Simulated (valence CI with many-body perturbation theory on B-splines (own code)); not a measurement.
**Te²⁺: settings changed one run at a time**

Aim: see how the low levels and the ionisation energy of Te²⁺ respond to changed settings, and what each run costs. A reference run comes first.

Program: an in-house CI+MBPT code version 6. Level of theory: configuration interaction of the valence electrons, many-body perturbation theory for a frozen closed Dirac-Fock core, no-pair Dirac Hamiltonian, B-spline basis. These are calculated values, not measurements, unless marked.

## 1. The atom as given

```
element                                      : tellurium (Z = 52, A = 130)
charge                                       : +2
frozen core                                  : [Kr] 4d10
start configuration of the valence electrons : 5s2 5p2
nuclear rms radius                           : 4.7423 fm
```

## 2. The reference run

Settings, as recorded:

```ini
atom Te  Z=52  mass_number=130  rms_radius_fm=4.7423
core [Kr] 4d10
valence 5s2 5p2
avg = 1
basis = S
breit = 1
cap = 10000
capref = 1200
cscale = 1
de = 0.0
dress = 0
eps = 2e-08
extrap = 1
h = 0.27
hh = 1
l2 = 3
lcore = 6
maxit = 60
n2 = 5
natural = 1
nlev = 20
nno = [3, 3, 3, 2, 1]
nroot = 26
nsp = [3, 3, 2, 1, 0]
pt2 = 1
qed = 1
rpa = 1
s1 = 1
s2 = 1
s3 = 1
screen = 1
tol = 2e-05
whole = 1
```

Run with:

```bash
> python run_cv.py task.json out
```

task.json holds these settings and those of the later runs, which follow in the same process.

## 3. Changed: natural orbitals off

Settings: those of step 2 with these lines changed.

```diff
@@ -19,3 +19,3 @@
 n2 = 5
-natural = 1
+natural = 0
 nlev = 20
```

## 4. Changed: highest l in the core sums 5; orbitals per symmetry in Σ2 3

Settings: those of step 3 with these lines changed.

```diff
@@ -16,6 +16,6 @@
 l2 = 3
-lcore = 6
+lcore = 5
 maxit = 60
-n2 = 5
-natural = 0
+n2 = 3
+natural = 1
 nlev = 20
```

## 5. Changed: Davidson tolerance 0.0003

Settings: those of step 4 with these lines changed.

```diff
@@ -16,5 +16,5 @@
 l2 = 3
-lcore = 5
+lcore = 6
 maxit = 60
-n2 = 3
+n2 = 5
 natural = 1
@@ -31,3 +31,3 @@
 screen = 1
-tol = 2e-05
+tol = 0.0003
 whole = 1
```

## 6. Changed: Davidson tolerance 0.03

Settings: those of step 5 with these lines changed.

```diff
@@ -31,3 +31,3 @@
 screen = 1
-tol = 0.0003
+tol = 0.03
 whole = 1
```

Q: Predict the results.

The runs gave:

| run | outcome | ionisation energy (eV) | its shift (eV) | mean size of level shifts (cm⁻¹) | time |
| --- | --- | --- | --- | --- | --- |
| reference | converged | 27.7831 | 0 | 0 | 1.9 min |
| natural orbitals off | converged | 27.7025 | -0.0806 | 472 | 1.8 min |
| highest l in the core sums 5; orbitals per symmetry in Σ2 3 | converged | 27.8099 | +0.0268 | 99 | 92 s |
| Davidson tolerance 0.0003 | converged | 27.7831 | +1.02e-05 | 0.1 | 1.8 min |
| Davidson tolerance 0.03 | converged, crude | 27.7854 | +0.00228 | 2.9 | 1.7 min |
| NIST (measured) | - | 27.84 | - | - | - |

**Reading.** The ionisation energy reacts most to «natural orbitals off» (-0.0806 eV) and least to «Davidson tolerance 0.0003» (+1.02e-05 eV). The reference run itself stands -0.0569 eV from the NIST entry (uncertainty 0.04 eV). Cautions: by estimate levels hold to under 0.1 % in light ions and to 0.1 to 0.5 % in heavy ones; some measured levels below the end of the list have no clear computed partner.

**Sources of the measured values.**

From NIST: ionisation energy of Te²⁺ 27.84 ± 0.04 eV.

Cost: 5 timed runs behind this took 92 s to 1.9 min of wall time each (median 1.8 min), on one thread of Arm Neoverse N1. The hosts were shared with other jobs, which can slow a run.
